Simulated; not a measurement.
# Be: stress in a strained cell

Aim: deform Be (zz strain of +1 %) and compute stress, forces and field gradients with LAPW, PAW and all-electron datasets made for the crystal.

Method: DFT PBE, scalar-relativistic.

## (1) The starting structure

Symmetry: Im-3m, No. 229, cubic system. Conventional cell: a = 2.506 Å, b = 2.506 Å, c = 2.506 Å, α = 90.00°, β = 90.00°, γ = 90.00°. Be (site symmetry m-3m) has 8 Be at 2.17 Å as nearest neighbours.

Structure file:

```
Be
1.0
    -1.25312    1.25312    1.25312
     1.25312   -1.25312    1.25312
     1.25312    1.25312   -1.25312
Be
1
Direct
  0.00000 0.00000 0.00000
```

## (2) The deformed structure

Space group Im-3m before, I4/mmm after.

## (3) All-electron LAPW

Contents of input.yaml:

```yaml
crystal:
  lattice:
    - [-1.2531209513, 1.2531209513, 1.2656521608]
    - [1.2531209513, -1.2531209513, 1.2656521608]
    - [1.2531209513, 1.2531209513, -1.2656521608]
  atoms:
    - { symbol: Be, position: [0.0, 0.0, 0.0] }
kpoints:
  mp_grid: { grid: [23, 23, 23] }
  band_path:
    path:
      - [0.0, 0.0, 0.0]
      - [0.0, 0.0, 0.5]
      - [0.25, 0.25, 0.25]
      - [0.0, 0.5, 0.0]
      - [0.0, 0.0, 0.0]
      - [0.5, 0.5, -0.5]
      - [0.4950740124, 0.5049259876, -0.4950740124]
      - [-0.4950740124, 0.4950740124, 0.4950740124]
      - [0.0, 0.0, 0.0]
    npoints: 5
scf:
  occupations: { method: fermi_dirac, width: 0.03 }
hamiltonian:
  xc: pbe
  pseudopotentials: { kind: all_electron, lapw: { basis_error: 0.00025 } }
output:
  forces: true
  stress: true
  eigenvalues: true
```

On the command line:

```sh
$ dft run input.yaml --threads 1 --pin off --max-ram 3072MiB --backend cpu --events-out ev --progress --plain --runs-dir out
```

What it wrote, shortened:

```text
LAPW: plane waves up to 7.132 Å⁻¹, error target 2.5e-4 eV per atom; small_component_spin mean_spin; Be in spheres of 1.089 Å, 4 of its electrons in bands, Dirac shells []
[...]
Pseudopotentials: kind: all_electron
Pseudopotential: Be, LAPW, valence charge 4, Koelling and Harmon's equation, gaussian nucleus
Functional definition: PBE
[...]
Crystal: 1 atoms, lattice volume = 7.950 Å³
Basis set: ecut = 193.80141707613726 eV, 55 PW (Γ), exchange–correlation at level 2
Bands: 6, of which v1, the nominal top of the filled ones, is band 2 counted from 1 (1 counted from 0)
Symmetry: 16 space group operations
Space group: I4/mmm (ITA 139), of the structure as read, at distance tolerance 2.0e-5 Å
k-points: 936 of 12167
[...]
SCF iter   1: F=—  HF=-401.815370 eV  |F-HF|=—  |Δ(HF+E_count)|=         —  Δρ=3.83e-3  dr2=5.34e-4  ethr=1.33e-5  ⟨swp⟩=3.8  Hψ=52177  notcnv=0
[...]
SCF iter   4: F=-401.810292 eV  HF=-401.810292 eV  |F-HF|=6.75e-9  |Δ(HF+E_count)|=   5.31e-6  Δρ=9.08e-6  dr2=3.02e-9  ethr=2.96e-8  ⟨swp⟩=2.0  Hψ=15681  notcnv=0
[...]
NSCF: frozen V_eff on 41 k-points
SCF converged after 4 iterations
Free energy (F): -401.810292 eV
[...]
E sigma→0 (E₀):  -401.810069 eV
Entropy (-TS):   -0.000445 eV (-0.445 meV/atom)
Fermi energy:    9.448293 eV
[...]
--- Forces (eV/Å), atoms counted from 1 ---
  atom   1  Be     0.00000000    -0.00000000    -0.00000000
[...]
--- Stress (GPa, compression-positive) ---
       -2.628181      -0.000000      -0.000000
       -0.000000      -2.628181       0.000000
       -0.000000       0.000000      -0.968830
  P = ⅓ Tr σ = -2.0751 GPa (-20.751 kbar)
--- Band table (eV; the first three rows and the last of 936) ---
  k-point 0: bands = ["-91.5938", "-2.7548", "28.5495", "28.6275", "28.6275", "39.7825"]
[...]
```

Run time: 12 s. Hardware: 1 thread of Intel Xeon Platinum 8488C (Sapphire Rapids), shared host; peak memory 0.4 GiB.

In short: pressure -2.08 GPa; no gap.

## (4) PAW with frozen cores

Contents of input.yaml:

```yaml
crystal:
  lattice:
    - [-1.2531209513, 1.2531209513, 1.2656521608]
    - [1.2531209513, -1.2531209513, 1.2656521608]
    - [1.2531209513, 1.2531209513, -1.2656521608]
  atoms:
    - { symbol: Be, position: [0.0, 0.0, 0.0] }
kpoints:
  mp_grid: { grid: [23, 23, 23] }
scf:
  occupations: { method: fermi_dirac, width: 0.03 }
hamiltonian:
  xc: pbe
  pseudopotentials: { kind: paw }
output:
  forces: true
  stress: true
  eigenvalues: true
  efg: { contact_densities: true }
```

On the command line:

```sh
$ dft run input.yaml --threads 1 --pin off --max-ram 3072MiB --backend cpu --events-out ev --progress --plain --runs-dir out
```

What it wrote, shortened:

```text
[...]
Pseudopotentials: kind: paw
Pseudopotential: Be, paw, valence charge 2, recommended cutoff 420 eV (normal)
[... 1 set-up line as earlier in the session ...]
[...]
Crystal: 1 atoms, lattice volume = 7.950 Å³
Basis set: ecut = 420 eV, 141 PW (Γ), exchange–correlation on 30×30×30 points (8 copies of the dense FFT grid, shifted against one another)
Bands: 5, of which v1, the nominal top of the filled ones, is band 1 counted from 1 (0 counted from 0)
[... 2 set-up lines as earlier in the session ...]
k-points: 936 of 12167
[...]
SCF iter   1: F=—  HF=-92.661861 eV  |F-HF|=—  |Δ(HF+E_count)|=         —  Δρ=5.86e-4  dr2=1.21e-5  ethr=1.77e-3  ⟨swp⟩=4.4  Hψ=44558  notcnv=0
[...]
SCF iter   6: F=-92.661879 eV  HF=-92.661879 eV  |F-HF|=2.84e-14  |Δ(HF+E_count)|=  4.83e-13  Δρ=3.73e-8  dr2=5.18e-14  ethr=1.00e-12  ⟨swp⟩=1.0  Hψ=11464  notcnv=0
[...]
SCF converged after 6 iterations
Free energy (F): -92.661879 eV
[...]
E sigma→0 (E₀):  -92.661657 eV
Entropy (-TS):   -0.000445 eV (-0.445 meV/atom)
Fermi energy:    8.959406 eV
[...]
--- Forces (eV/Å), atoms counted from 1 ---
  atom   1  Be     0.00000000     0.00000000     0.00000000
[...]
--- Stress (GPa, compression-positive) ---
       -2.601377      -0.000000      -0.000000
       -0.000000      -2.601377       0.000000
       -0.000000       0.000000      -0.941468
  P = ⅓ Tr σ = -2.0481 GPa (-20.481 kbar)
--- PAW observables at the nuclei: V_zz in 10²¹ V/m², potentials from the cell's mean, atoms counted from 1 ---
  atom   1  Be V_zz =    -0.003820   η = 0.0000   by run symmetry: allowed
            electrostatic potential = -242.394086 V   contact ρ = 238.346629 e/Å³
--- Band table (eV; the first three rows and the last of 936) ---
  k-point 0: bands = ["-3.2437", "28.0611", "28.1389", "28.1389", "39.2554"]
[...]
```

It took 2.5 s on 1 thread of Intel Xeon Platinum 8488C (Sapphire Rapids), shared host; peak memory 0.39 GiB.

Read from it: pressure -2.05 GPa; no gap.

## (5) Datasets made for this crystal

Edit input.yaml of step 4 so:

```diff
@@ -13,3 +13,3 @@
   xc: pbe
-  pseudopotentials: { kind: paw }
+  pseudopotentials: { kind: all_electron, datasets: crystal }
 output:
```

On the command line:

```sh
$ dft run input.yaml --threads 1 --pin off --max-ram 3072MiB --backend cpu --events-out ev --progress --plain --runs-dir out
```

What it wrote, shortened:

```text
[...]
[... 1 set-up line as earlier in the session ...]
Pseudopotential: Be, paw, valence charge 2, recommended cutoff 220 eV (normal), Koelling and Harmon's equation, gaussian nucleus
[... 1 set-up line as earlier in the session ...]
[...]
Crystal: 1 atoms, lattice volume = 7.950 Å³
Basis set: ecut = 220 eV, 55 PW (Γ), exchange–correlation on 24×24×24 points (8 copies of the dense FFT grid, shifted against one another)
Bands: 5, of which v1, the nominal top of the filled ones, is band 1 counted from 1 (0 counted from 0)
[... 2 set-up lines as earlier in the session ...]
k-points: 936 of 12167
[...]
SCF iter   1: F=—  HF=-401.652076 eV  |F-HF|=—  |Δ(HF+E_count)|=         —  Δρ=2.17e-2  dr2=1.04e-2  ethr=5.32e-4  ⟨swp⟩=2.9  Hψ=29821  notcnv=0
[...]
Past the cutoffs: a stress includes 0.0002 GPa for waves and charges beyond them, in addition to the slope of what the spheres take
In the spheres:  the bands' charges fall short by 2.2e-7 e at most (sound up to 1e-3)
Fermi energy:    9.448256 eV
[...]
  The terms above E_closure are by the made datasets' own strengths, without shells solved beside the bands.
--- Forces (eV/Å), atoms counted from 1 ---
  atom   1  Be     0.00000000     0.00000000    -0.00000000
[...]
--- Stress (GPa, compression-positive) ---
       -2.629919      -0.000000      -0.000000
       -0.000000      -2.629919       0.000000
       -0.000000       0.000000      -0.969902
  P = ⅓ Tr σ = -2.0766 GPa (-20.766 kbar)
--- PAW observables at the nuclei: V_zz in 10²¹ V/m², potentials from the cell's mean, atoms counted from 1 ---
  atom   1  Be V_zz =    -0.003730   η = 0.0000   by run symmetry: allowed
            electrostatic potential = -242.419932 V   contact ρ = 238.379510 e/Å³
--- Band table (eV; the first three rows and the last of 936) ---
  k-point 0: bands = ["-2.7548", "28.5494", "28.6274"]
[...]
```

It took 7.9 s on 1 thread of Intel Xeon Platinum 8488C (Sapphire Rapids), shared host; peak memory 0.38 GiB.

Result: pressure -2.08 GPa; no gap.

## (6) Side by side

Stress (GPa, compression positive):

```
          method     xx     yy     zz    yz    xz    xy
            LAPW  -2.63  -2.63  -0.97  0.00  0.00  0.00
             PAW  -2.60  -2.60  -0.94  0.00  0.00  0.00
crystal datasets  -2.63  -2.63  -0.97  0.00  0.00  0.00
```

| method | pressure (GPa) | SCF cycles, all passes |
| --- | --- | --- |
| LAPW | -2.08 | 4 |
| PAW | -2.05 | 6 |
| crystal datasets | -2.08 | 5 |

## (7) Outcome

```
                                 quantity                                              value
                                 pressure  LAPW -2.08, PAW -2.05, crystal datasets -2.08 GPa
largest shear or deviatoric stress (LAPW)                                           1.11 GPa
```

In words: The largest part of the stress beyond the pressure is 1.11 GPa in size, in the zz component. No run of the undeformed cell stands beside it, so the pressure holds what the given cell had before the change. PAW: stress within 0.03 GPa of LAPW. Crystal datasets: stress within 0.01 GPa of LAPW.
